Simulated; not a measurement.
# AsP: energies, forces and stress near the listed structure

Aim: see how energy, forces, stress and gap of AsP answer to further strains and shifts, swapped elements, distortions that keep the symmetry. Nothing is relaxed unless a step says so.

Program: an electronic-structure code. Level of theory: DFT PBE, scalar-relativistic, plane waves, PAW. These are calculated values, not measurements.

### Step 1. Starting point

It takes space group R3m (No. 160, trigonal). The conventional cell has a = 3.685 Å, b = 3.685 Å, c = 9.979 Å, α = 90.00°, β = 90.00°, γ = 120.00°. Around P (site symmetry 3m) lie 3 As at 2.45 Å. As (site symmetry 3m) is surrounded by 3 P at 2.45 Å.

As a file:

```cif
data_structure
_symmetry_space_group_name_H-M 'P 1'
_symmetry_Int_Tables_number 1
_cell_length_a 3.9486
_cell_length_b 3.9486
_cell_length_c 3.9486
_cell_angle_alpha 55.635
_cell_angle_beta 55.635
_cell_angle_gamma 55.635
_cell_volume 39.12
loop_
_atom_site_label
_atom_site_type_symbol
_atom_site_fract_x
_atom_site_fract_y
_atom_site_fract_z
_atom_site_occupancy
P1 P 0.77252 0.77252 0.77252 1
As1 As 0.22748 0.22748 0.22748 1
```

The structure comes from the Materials Project (structure only).

### Step 2. Substitution of an element, cell strained: As → N, first probe

What differs from the listed cell: N takes all sites of As, and lengths are scaled by 0.873 as a first guess of the size; strain xx, yy, zz, yz, xz, xy = -0.2, -0.2, -0.2, +0.0, +0.0, +0.0 %.

input.yaml reads:

```yaml
crystal:
  lattice:
    - [1.6039119067, 0.9260189711, 2.8953425622]
    - [-1.6039119067, 0.9260189711, 2.8953425622]
    - [0.0, -1.8520379422, 2.8953425621]
  atoms:
    - { symbol: P, position: [0.772523, 0.772523, 0.772523] }
    - { symbol: "N", position: [0.227477, 0.227477, 0.227477] }
basis:
  ecutwfc: 420
kpoints:
  mp_grid: { grid: [6, 6, 6] }
hamiltonian:
  xc: pbe
scf:
  occupations: { method: gaussian, width: 0.1 }
output:
  forces: true
  stress: true
  eigenvalues: true
```

The log of the run (excerpt; [...] marks lines left out):

```text
[...]
SCF converged after 6 iterations
Free energy (F): -1137.570276 eV
[...]
E sigma→0 (E₀):  -1137.569883 eV
Entropy (-TS):   -0.000786 eV (-0.393 meV/atom)
Fermi energy:    8.193796 eV
[...]
--- Forces (eV/Å), atoms counted from 1 ---
  atom   1  P     -0.00000000    -0.00000000     2.24612400
  atom   2  N      0.00000000     0.00000000    -2.24613461
[...]
--- Stress (GPa, compression-positive) ---
      -24.823507      -0.000000      -0.000000
       -0.000000     -24.823507      -0.000000
        0.000000      -0.000000     -16.757182
  P = ⅓ Tr σ = -22.1347 GPa (-221.347 kbar)
--- Band table (eV; the first three rows and the last of 32) ---
  k-point 0: bands = ["-9.1805", "2.3092", "5.4583", "5.5459", "5.5459", "11.0477", "12.2233", "12.2233", "17.5732"]
[...]
```

Run time: 1.1 s. Hardware: 1 thread of an Arm CPU, shared host; peak memory 0.26 GiB.

### Step 3. One element swapped, cell strained: As → N

input.yaml, as its differences from that of step 2:

```diff
@@ -11,3 +11,3 @@
 kpoints:
-  mp_grid: { grid: [6, 6, 6] }
+  mp_grid: { grid: [15, 15, 15] }
 hamiltonian:
@@ -15,3 +15,3 @@
 scf:
-  occupations: { method: gaussian, width: 0.1 }
+  occupations: { method: gaussian, width: 0.01 }
 output:
@@ -20 +20,2 @@
   eigenvalues: true
+  populations: true
```

The log of the run (excerpt; [...] marks lines left out):

```text
Warning: RAYON_NUM_THREADS=1 ignored (pool sized by the plan → 1); use --threads N
[...]
Pseudopotentials: kind: paw
Pseudopotential: P, paw, valence charge 5, recommended cutoff 420 eV (normal), P.paw
Pseudopotential: N, paw, valence charge 5, recommended cutoff 420 eV (normal), N.paw
Functional definition: PBE
[...]
Crystal: 2 atoms, lattice volume = 25.802 Å³
Basis set: ecut = 420 eV, 507 PW (Γ), exchange–correlation on 48×48×48 points (8 copies of the dense FFT grid, shifted against one another)
Bands: 9, of which v1, the nominal top of the filled ones, is band 5 counted from 1 (4 counted from 0)
Symmetry: 6 space group operations
Space group: R3m (ITA 160), of the structure as read, at distance tolerance 3.0e-5 Å
k-points: 344 of 3375 (time reversal used)
[...]
SCF iter   1: F=—  HF=-1137.540729 eV  |F-HF|=—  |Δ(HF+E_count)|=         —  Δρ=3.59e-3  dr2=3.07e-3  ethr=1.77e-3  ⟨swp⟩=6.8  Hψ=25589  notcnv=0
[...]
SCF iter   6: F=-1137.540139 eV  HF=-1137.540139 eV  |F-HF|=4.71e-9  |Δ(HF+E_count)|=   3.56e-8  Δρ=5.47e-6  dr2=7.00e-9  ethr=3.26e-10  ⟨swp⟩=3.9  Hψ=16612  notcnv=0
[...]
SCF converged after 6 iterations
Free energy (F): -1137.540139 eV
[...]
E sigma→0 (E₀):  -1137.540135 eV
Entropy (-TS):   -0.000009 eV (-0.004 meV/atom)
Fermi energy:    8.265341 eV
[...]
--- Forces (eV/Å), atoms counted from 1 ---
  atom   1  P     -0.00000000    -0.00000000     2.28448262
  atom   2  N      0.00000000     0.00000000    -2.28451534
[...]
--- Stress (GPa, compression-positive) ---
      -25.044915      -0.000000      -0.000000
       -0.000000     -25.044915      -0.000000
       -0.000000      -0.000000     -15.516682
  P = ⅓ Tr σ = -21.8688 GPa (-218.688 kbar)
--- Band table (eV; the first three rows and the last of 344) ---
  k-point 0: bands = ["-9.1689", "2.3239", "5.4795", "5.5627", "5.5627", "11.0469", "12.2257", "12.2257", "17.5810"]
[...]
--- Löwdin populations: 2 sites ---
  site symbol       q [e]
     0      P      4.2927
     1      N      5.6190
  spilling = 0.008833 (of n_electrons = 10.000000)
```

Run time: 12 s. Hardware: 1 thread of an Arm CPU, shared host; peak memory 0.37 GiB.

By site:

| atom | Löwdin electrons |
| --- | --- |
| P1 | 4.29 |
| N2 | 5.62 |

### Step 4. A distortion that keeps the symmetry

Against the listed cell: strain xx, yy, zz, yz, xz, xy = +1.2, +1.2, -7.8, +0.0, +0.0, +0.0 %; atoms moved by 0.03 Å root mean square, at most 0.03 Å.

input.yaml reads:

```yaml
crystal:
  lattice:
    - [1.8645779652, 1.0765145901, 3.0665258418]
    - [-1.8645779652, 1.0765145901, 3.0665258418]
    - [0.0, -2.1530291803, 3.0665258418]
  atoms:
    - { symbol: P, position: [0.7755293663, 0.7755293663, 0.7755293663] }
    - { symbol: As, position: [0.2244706337, 0.2244706337, 0.2244706337] }
basis:
  ecutwfc: 420
kpoints:
  mp_grid: { grid: [15, 15, 15] }
hamiltonian:
  xc: pbe
scf:
  occupations: { method: gaussian, width: 0.1 }
output:
  forces: true
  stress: true
  eigenvalues: true
```

The log of the run (excerpt; [...] marks lines left out):

```text
Warning: RAYON_NUM_THREADS=1 ignored (pool sized by the plan → 1); use --threads N
[...]
[... 2 set-up lines as earlier in the session ...]
Pseudopotential: As, paw, valence charge 15, recommended cutoff 420 eV (normal), As.paw
[... 1 set-up line as earlier in the session ...]
[...]
Crystal: 2 atoms, lattice volume = 36.932 Å³
Basis set: ecut = 420 eV, 725 PW (Γ), exchange–correlation on 54×54×54 points (8 copies of the dense FFT grid, shifted against one another)
Bands: 14, of which v1, the nominal top of the filled ones, is band 10 counted from 1 (9 counted from 0)
[... 1 set-up line as earlier in the session ...]
Space group: R3m (ITA 160), of the structure as read, at distance tolerance 3.3e-5 Å
k-points: 344 of 3375 (time reversal used)
[...]
SCF iter   1: F=—  HF=-5611.573740 eV  |F-HF|=—  |Δ(HF+E_count)|=         —  Δρ=1.79e-3  dr2=1.13e-3  ethr=1.77e-3  ⟨swp⟩=5.9  Hψ=29290  notcnv=0
[...]
SCF iter   6: F=-5611.573056 eV  HF=-5611.573056 eV  |F-HF|=2.21e-8  |Δ(HF+E_count)|=   5.91e-7  Δρ=1.63e-5  dr2=7.98e-8  ethr=5.00e-10  ⟨swp⟩=5.1  Hψ=25331  notcnv=0
[...]
SCF converged after 6 iterations
Free energy (F): -5611.573056 eV
[...]
E sigma→0 (E₀):  -5611.572338 eV
Entropy (-TS):   -0.001436 eV (-0.718 meV/atom)
Fermi energy:    10.515137 eV
[...]
--- Forces (eV/Å), atoms counted from 1 ---
  atom   1  P      0.00000000     0.00000000    -0.94975561
  atom   2  As    -0.00000000    -0.00000000     0.94974515
[...]
--- Stress (GPa, compression-positive) ---
        1.853539       0.000000       0.000000
       -0.000000       1.853539      -0.000000
        0.000000      -0.000000       8.659255
  P = ⅓ Tr σ = 4.1221 GPa (41.221 kbar)
--- Band table (eV; the first three rows and the last of 344) ---
  k-point 0: bands = ["-25.7967", "-25.7967", "-25.7608", "-25.7608", "-25.7481", "-4.9684", "6.4139", "7.8353", "7.8353", "9.0695", "12.2806", "13.6264", "13.6264", "16.7799"]
[...]
```

Run time: 18 s. Hardware: 1 thread of an Arm CPU, shared host; peak memory 0.47 GiB.

### Step 5. One element swapped, cell strained: P → N, first probe

The change: N takes all sites of P, and lengths are scaled by 0.904 as a first guess of the size; strain xx, yy, zz, yz, xz, xy = -2.5, -2.5, -2.5, +0.0, +0.0, +0.0 %.

input.yaml reads:

```yaml
crystal:
  lattice:
    - [1.6244592127, 0.9378819637, 2.9324340566]
    - [-1.6244592127, 0.9378819637, 2.9324340566]
    - [0.0, -1.8757639274, 2.9324340566]
  atoms:
    - { symbol: "N", position: [0.772523, 0.772523, 0.772523] }
    - { symbol: As, position: [0.227477, 0.227477, 0.227477] }
basis:
  ecutwfc: 420
kpoints:
  mp_grid: { grid: [6, 6, 6] }
hamiltonian:
  xc: pbe
scf:
  occupations: { method: gaussian, width: 0.1 }
output:
  forces: true
  stress: true
  eigenvalues: true
```

The log of the run (excerpt; [...] marks lines left out):

```text
[...]
SCF converged after 6 iterations
Free energy (F): -5238.471690 eV
[...]
E sigma→0 (E₀):  -5238.471535 eV
Entropy (-TS):   -0.000310 eV (-0.155 meV/atom)
Fermi energy:    11.307728 eV
[...]
--- Forces (eV/Å), atoms counted from 1 ---
  atom   1  N      0.00000000     0.00000000     1.34744558
  atom   2  As    -0.00000000    -0.00000000    -1.34746037
[...]
--- Stress (GPa, compression-positive) ---
       -9.086727       0.000000      -0.000000
       -0.000000      -9.086727       0.000000
       -0.000000       0.000000      -6.473188
  P = ⅓ Tr σ = -8.2155 GPa (-82.155 kbar)
--- Band table (eV; the first three rows and the last of 32) ---
  k-point 0: bands = ["-25.4169", "-25.4169", "-25.3811", "-25.3788", "-25.3788", "-6.3545", "4.8969", "8.5616", "8.7273", "8.7273", "14.7484", "16.0968", "16.0968", "21.4652"]
[...]
```

Run time: 1.3 s. Hardware: 1 thread of an Arm CPU, shared host; peak memory 0.27 GiB.

### Step 6. One element swapped, cell strained: P → N

input.yaml, as its differences from that of step 5:

```diff
@@ -11,3 +11,3 @@
 kpoints:
-  mp_grid: { grid: [6, 6, 6] }
+  mp_grid: { grid: [15, 15, 15] }
 hamiltonian:
@@ -15,3 +15,3 @@
 scf:
-  occupations: { method: gaussian, width: 0.1 }
+  occupations: { method: gaussian, width: 0.01 }
 output:
```

The log of the run (excerpt; [...] marks lines left out):

```text
Warning: RAYON_NUM_THREADS=1 ignored (pool sized by the plan → 1); use --threads N
[...]
[... 4 set-up lines as earlier in the session ...]
[...]
Crystal: 2 atoms, lattice volume = 26.806 Å³
Basis set: ecut = 420 eV, 543 PW (Γ), exchange–correlation on 48×48×48 points (8 copies of the dense FFT grid, shifted against one another)
Bands: 14, of which v1, the nominal top of the filled ones, is band 10 counted from 1 (9 counted from 0)
[... 2 set-up lines as earlier in the session ...]
k-points: 344 of 3375 (time reversal used)
[...]
SCF iter   1: F=—  HF=-5238.443454 eV  |F-HF|=—  |Δ(HF+E_count)|=         —  Δρ=2.67e-3  dr2=1.50e-3  ethr=1.77e-3  ⟨swp⟩=5.9  Hψ=24740  notcnv=0
[...]
SCF iter   6: F=-5238.443840 eV  HF=-5238.443840 eV  |F-HF|=7.91e-11  |Δ(HF+E_count)|=   3.39e-8  Δρ=2.91e-6  dr2=1.58e-9  ethr=1.26e-10  ⟨swp⟩=1.8  Hψ=14665  notcnv=0
[...]
SCF converged after 6 iterations
Free energy (F): -5238.443840 eV
[...]
E sigma→0 (E₀):  -5238.443840 eV
Entropy (-TS):   -0.000000 eV (-0.000 meV/atom)
Fermi energy:    11.307958 eV
[...]
--- Forces (eV/Å), atoms counted from 1 ---
  atom   1  N      0.00000000    -0.00000000     1.39812544
  atom   2  As     0.00000000    -0.00000000    -1.39812605
[...]
--- Stress (GPa, compression-positive) ---
       -9.250205      -0.000000       0.000000
        0.000000      -9.250205       0.000000
        0.000000       0.000000      -5.289747
  P = ⅓ Tr σ = -7.9301 GPa (-79.301 kbar)
--- Band table (eV; the first three rows and the last of 344) ---
  k-point 0: bands = ["-25.4201", "-25.4201", "-25.3826", "-25.3806", "-25.3806", "-6.3421", "4.9124", "8.5837", "8.7476", "8.7476", "14.7501", "16.0994", "16.0994", "21.4713"]
[...]
```

Wall time 11 s (1 thread of an Arm CPU, shared host); peak memory 0.42 GiB.

### Step 7. A distortion of lower symmetry

The change: strain xx, yy, zz, yz, xz, xy = -1.0, +0.5, -0.8, -2.3, +4.0, +1.3 %; atoms moved by 0.25 Å root mean square, at most 0.25 Å.

input.yaml reads:

```yaml
crystal:
  lattice:
    - [1.9706212577, 1.0161351975, 3.3496038623]
    - [-1.6767955075, 0.968116202, 3.2021932851]
    - [0.1053272051, -2.214662443, 3.3495910618]
  atoms:
    - { symbol: P, position: [0.7971240536, 0.6910257555, 0.7971240536] }
    - { symbol: As, position: [0.2028759464, 0.3089742445, 0.2028759464] }
basis:
  ecutwfc: 420
kpoints:
  mp_grid: { grid: [15, 15, 15] }
hamiltonian:
  xc: pbe
scf:
  occupations: { method: gaussian, width: 0.1 }
output:
  forces: true
  stress: true
  eigenvalues: true
```

The log of the run (excerpt; [...] marks lines left out):

```text
Warning: 1 symmetry operations that the atoms keep within the bar at which the run's group was sought (crystal.symmetry.tolerance 1.0e-5, or twice it) were not taken beside the 1 unitary ones that the detection took (of a slab, those that keep its plane). If the more symmetric cell is [...]
Warning: RAYON_NUM_THREADS=1 ignored (pool sized by the plan → 1); use --threads N
[...]
[... 4 set-up lines as earlier in the session ...]
[...]
Crystal: 2 atoms, lattice volume = 38.513 Å³
Basis set: ecut = 420 eV, 755 PW (Γ), exchange–correlation on 54×54×54 points (8 copies of the dense FFT grid, shifted against one another)
Bands: 14, of which v1, the nominal top of the filled ones, is band 10 counted from 1 (9 counted from 0)
Symmetry: 1 space group operations
Space group: P1 (ITA 1), of the structure as read, at distance tolerance 3.4e-5 Å
k-points: 1688 of 3375 (time reversal used)
[...]
SCF iter   1: F=—  HF=-5611.401366 eV  |F-HF|=—  |Δ(HF+E_count)|=         —  Δρ=2.52e-3  dr2=2.19e-3  ethr=1.77e-3  ⟨swp⟩=6.0  Hψ=143966  notcnv=0
[...]
SCF iter   7: F=-5611.400683 eV  HF=-5611.400683 eV  |F-HF|=3.57e-9  |Δ(HF+E_count)|=   3.13e-8  Δρ=5.71e-6  dr2=1.31e-8  ethr=5.00e-10  ⟨swp⟩=6.0  Hψ=109037  notcnv=0
[...]
SCF converged after 7 iterations
Free energy (F): -5611.400683 eV
[...]
E sigma→0 (E₀):  -5611.399411 eV
Entropy (-TS):   -0.002545 eV (-1.272 meV/atom)
Fermi energy:    9.915470 eV
[...]
--- Forces (eV/Å), atoms counted from 1 ---
  atom   1  P     -1.04469871     0.60313234    -0.01483542
  atom   2  As     1.04469526    -0.60313032     0.01484372
[...]
--- Stress (GPa, compression-positive) ---
        4.833286      -2.489611       1.136182
       -2.489611       1.957901      -0.656594
        1.136182      -0.656594      -2.253108
  P = ⅓ Tr σ = 1.5127 GPa (15.127 kbar)
--- Band table (eV; the first three rows and the last of 1688) ---
  k-point 0: bands = ["-26.3880", "-26.3854", "-26.3833", "-26.3742", "-26.3722", "-5.2038", "5.2477", "6.5386", "8.1075", "8.5741", "11.9583", "12.0027", "13.8027", "15.1417"]
[...]
```

It took 93 s on 1 thread of an Arm CPU, shared host; peak memory 1.2 GiB.

Sizes of the forces (eV/Å): P1 1.21, As2 1.21.

### Step 8. A distortion that keeps the symmetry

Against the listed cell: strain xx, yy, zz, yz, xz, xy = -1.8, -1.8, +4.2, +0.0, +0.0, +0.0 %; atoms moved by 0.10 Å root mean square, at most 0.10 Å.

input.yaml reads:

```yaml
crystal:
  lattice:
    - [1.8086356511, 1.04421628, 3.4644813383]
    - [-1.8086356511, 1.04421628, 3.4644813383]
    - [0.0, -2.0884325601, 3.4644813383]
  atoms:
    - { symbol: P, position: [0.7825442211, 0.7825442211, 0.7825442211] }
    - { symbol: As, position: [0.2174557789, 0.2174557789, 0.2174557789] }
basis:
  ecutwfc: 420
kpoints:
  mp_grid: { grid: [15, 15, 15] }
hamiltonian:
  xc: pbe
scf:
  occupations: { method: gaussian, width: 0.1 }
output:
  forces: true
  stress: true
  eigenvalues: true
```

The log of the run (excerpt; [...] marks lines left out):

```text
Warning: RAYON_NUM_THREADS=1 ignored (pool sized by the plan → 1); use --threads N
[...]
[... 4 set-up lines as earlier in the session ...]
[...]
Crystal: 2 atoms, lattice volume = 39.258 Å³
Basis set: ecut = 420 eV, 749 PW (Γ), exchange–correlation on 60×60×60 points (8 copies of the dense FFT grid, shifted against one another)
Bands: 14, of which v1, the nominal top of the filled ones, is band 10 counted from 1 (9 counted from 0)
[... 1 set-up line as earlier in the session ...]
Space group: R3m (ITA 160), of the structure as read, at distance tolerance 3.4e-5 Å
k-points: 344 of 3375 (time reversal used)
[...]
SCF iter   1: F=—  HF=-5611.523188 eV  |F-HF|=—  |Δ(HF+E_count)|=         —  Δρ=2.16e-3  dr2=1.87e-3  ethr=1.77e-3  ⟨swp⟩=5.7  Hψ=28904  notcnv=0
[...]
SCF iter   7: F=-5611.522264 eV  HF=-5611.522264 eV  |F-HF|=5.77e-10  |Δ(HF+E_count)|=   6.50e-8  Δρ=6.87e-6  dr2=2.34e-8  ethr=5.00e-10  ⟨swp⟩=6.9  Hψ=24633  notcnv=0
[...]
SCF converged after 7 iterations
Free energy (F): -5611.522264 eV
[...]
E sigma→0 (E₀):  -5611.521218 eV
Entropy (-TS):   -0.002093 eV (-1.046 meV/atom)
Fermi energy:    10.003313 eV
[...]
--- Forces (eV/Å), atoms counted from 1 ---
  atom   1  P      0.00000000     0.00000000    -1.77935450
  atom   2  As    -0.00000000    -0.00000000     1.77934390
[...]
--- Stress (GPa, compression-positive) ---
        7.025884       0.000000      -0.000000
        0.000000       7.025884       0.000000
       -0.000000       0.000000       6.598320
  P = ⅓ Tr σ = 6.8834 GPa (68.834 kbar)
--- Band table (eV; the first three rows and the last of 344) ---
  k-point 0: bands = ["-26.6468", "-26.6468", "-26.5972", "-26.5972", "-26.5814", "-5.8141", "4.9532", "7.1244", "7.1244", "7.5805", "10.4509", "12.2859", "12.2859", "16.8493"]
[...]
```

Run time: 20 s. Hardware: 1 thread of an Arm CPU, shared host; peak memory 0.49 GiB.

### Step 9. A change within the space group

What differs from the listed cell: strain xx, yy, zz, yz, xz, xy = +2.5, +2.5, +4.0, +0.0, +0.0, +0.0 %; atoms moved by 0.06 Å root mean square, at most 0.06 Å.

input.yaml reads:

```yaml
crystal:
  lattice:
    - [1.8893613685, 1.0908232947, 3.4605230715]
    - [-1.8893613685, 1.0908232947, 3.4605230715]
    - [0.0, -2.1816465894, 3.4605230715]
  atoms:
    - { symbol: P, position: [0.7665102674, 0.7665102674, 0.7665102674] }
    - { symbol: As, position: [0.2334897326, 0.2334897326, 0.2334897326] }
basis:
  ecutwfc: 420
kpoints:
  mp_grid: { grid: [15, 15, 15] }
hamiltonian:
  xc: pbe
scf:
  occupations: { method: gaussian, width: 0.1 }
output:
  forces: true
  stress: true
  eigenvalues: true
  populations: true
```

The log of the run (excerpt; [...] marks lines left out):

```text
Warning: RAYON_NUM_THREADS=1 ignored (pool sized by the plan → 1); use --threads N
[...]
[... 4 set-up lines as earlier in the session ...]
[...]
Crystal: 2 atoms, lattice volume = 42.792 Å³
Basis set: ecut = 420 eV, 851 PW (Γ), exchange–correlation on 60×60×60 points (8 copies of the dense FFT grid, shifted against one another)
Bands: 14, of which v1, the nominal top of the filled ones, is band 10 counted from 1 (9 counted from 0)
[... 1 set-up line as earlier in the session ...]
Space group: R3m (ITA 160), of the structure as read, at distance tolerance 3.5e-5 Å
k-points: 344 of 3375 (time reversal used)
[...]
SCF converged after 7 iterations
Free energy (F): -5611.493829 eV
[...]
E sigma→0 (E₀):  -5611.493247 eV
Entropy (-TS):   -0.001165 eV (-0.582 meV/atom)
Fermi energy:    8.485389 eV
[...]
--- Forces (eV/Å), atoms counted from 1 ---
  atom   1  P      0.00000000    -0.00000000     1.30295751
  atom   2  As     0.00000000     0.00000000    -1.30295192
[...]
--- Stress (GPa, compression-positive) ---
       -7.510476       0.000000       0.000000
        0.000000      -7.510476      -0.000000
        0.000000      -0.000000      -9.187178
  P = ⅓ Tr σ = -8.0694 GPa (-80.694 kbar)
--- Band table (eV; the first three rows and the last of 344) ---
  k-point 0: bands = ["-27.8476", "-27.8476", "-27.8331", "-27.8331", "-27.8292", "-5.7308", "2.9479", "5.9127", "6.7255", "6.7255", "10.8325", "11.4212", "11.4212", "14.8373"]
[...]
--- Löwdin populations: 2 sites ---
  site symbol       q [e]
     0      P      5.0550
     1     As     14.8666
  spilling = 0.003925 (of n_electrons = 20.000000)
```

It took 26 s on 1 thread of an Arm CPU, shared host; peak memory 0.5 GiB.

Site by site:

| atom | Löwdin electrons |
| --- | --- |
| P1 | 5.05 |
| As2 | 14.87 |

### Step 10. Results

```
step                                        case  energy (meV/atom)  pressure (GPa)  largest force (eV/Å)  gap on the mesh (eV)
                        listed cell, run earlier                  0            -0.3                  0.01                  0.00
   3  one element swapped, cell strained: As → N                n/a           -21.9                  2.28                  0.00
   4        a distortion that keeps the symmetry              +57.0             4.1                  0.95                  0.00
   6   one element swapped, cell strained: P → N                n/a            -7.9                  1.40                  0.00
   7              a distortion of lower symmetry             +143.5             1.5                  1.21                  0.00
   8        a distortion that keeps the symmetry              +82.6             6.9                  1.78                  0.00
   9             a change within the space group              +96.6            -8.1                  1.30                  0.00
```

Energies are counted from the listed cell, with the smearing taken to zero. Other atoms or functionals have another zero of energy (n/a). A gap of 0.00 means none on the mesh at this level.

**Reading.** At the listed geometry the pressure is -0.3 GPa and the largest force 0.01 eV/Å: close to this functional's equilibrium. The comparable points lie above the listed cell. The costliest is step 7, at 143 meV/atom. Among the distorted cells of the listed formula and level the largest force, 1.78 eV/Å, comes in step 8, shared by 2 atoms. The distorted cells of the listed formula and level show no gap on the mesh. The final runs have no spin polarisation, so no magnetic state was tried and one may lie lower.
